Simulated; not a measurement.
An input for the program (ScIn):

Contents of run.py:

```python
import json

import ase.io
import numpy as np
from ase.calculators.calculator import CalculationFailed, Calculator
from ase.stress import full_3x3_to_voigt_6_stress
from ase.units import GPa

import dft as az

class DftCalculator(Calculator):
    implemented_properties = ["energy", "free_energy", "forces", "stress", "magmom"]

    def calculate(self, atoms, properties, system_changes):
        super().calculate(atoms, properties, system_changes)
        structure = atoms.copy()
        structure.set_constraint()
        structure.set_momenta(None)
        structure.set_masses(None)
        outcome = (
            az.Crystal.from_ase(structure)
            .calculation()
            .basis(xc_grid=2)
            .k_points(5, 5, 4)
            .functional(exchange="pbe", correlation="pbe", exact_fraction=0.25, screening=0.3)
            .pseudopotentials(kind="paw", core="large")
            .spin("collinear")
            .scf(tolerance=2e-10)
            .occupations(method="gaussian", width=0.05)
            .forces()
            .stress()
            .run(threads=2)
        )
        if not outcome.report["converged"]:
            raise CalculationFailed("SCF not converged")
        report = outcome.report
        self.results = {
            "free_energy": report["lagrangian_ev"],
            "energy": report["lagrangian_ev"],
            "forces": np.array(report["forces_ev_ang"]),
            "stress": -GPa * full_3x3_to_voigt_6_stress(report["stress_gpa"]),
            "magmom": report["magnetization_mub"],
        }

np.set_printoptions(precision=5, suppress=True, linewidth=110)
atoms = ase.io.read("POSCAR", format="vasp")
atoms.set_initial_magnetic_moments([0.5, 0.0])
atoms.calc = DftCalculator()
print(f"free energy {atoms.get_potential_energy():.6f} eV")
print("forces (eV/A)", atoms.get_forces(), sep="\n")
print("stress (GPa, Voigt, tension positive)", atoms.get_stress() / GPa, sep="\n")
print(f"moment {atoms.get_magnetic_moment():.4f} muB")
```

Contents of POSCAR:

```
ScIn
1.0
    3.1949435800      0.0000000000      0.0000000000
    0.0000000000      3.1949435800      0.0000000000
    0.0000000000      0.0000000000      4.3797353400
In Sc
1 1
Direct
    0.5000000000      0.5000000000      0.5000000000
    0.0000000000      0.0000000000      0.0000000000
```

Potentials or basis: built-in PAW large core.

Run with:

```sh
$ python run.py
```

Problem. How does this run end?

Solution. The run stopped without a result. It printed:

Output:

```text
Traceback (most recent call last):
  File "run.py", line 51, in <module>
  File "run.py", line 25, in calculate
AttributeError: 'Calculation' object has no attribute 'k_points'. Did you mean: 'kpoints'?
```

Run time: the HSE03 single point behind this (2 atoms in its input) lasted 0.5 s of wall time on 2 threads of Intel Xeon 6975P-C (Granite Rapids). The host was shared, and the program was a development build.
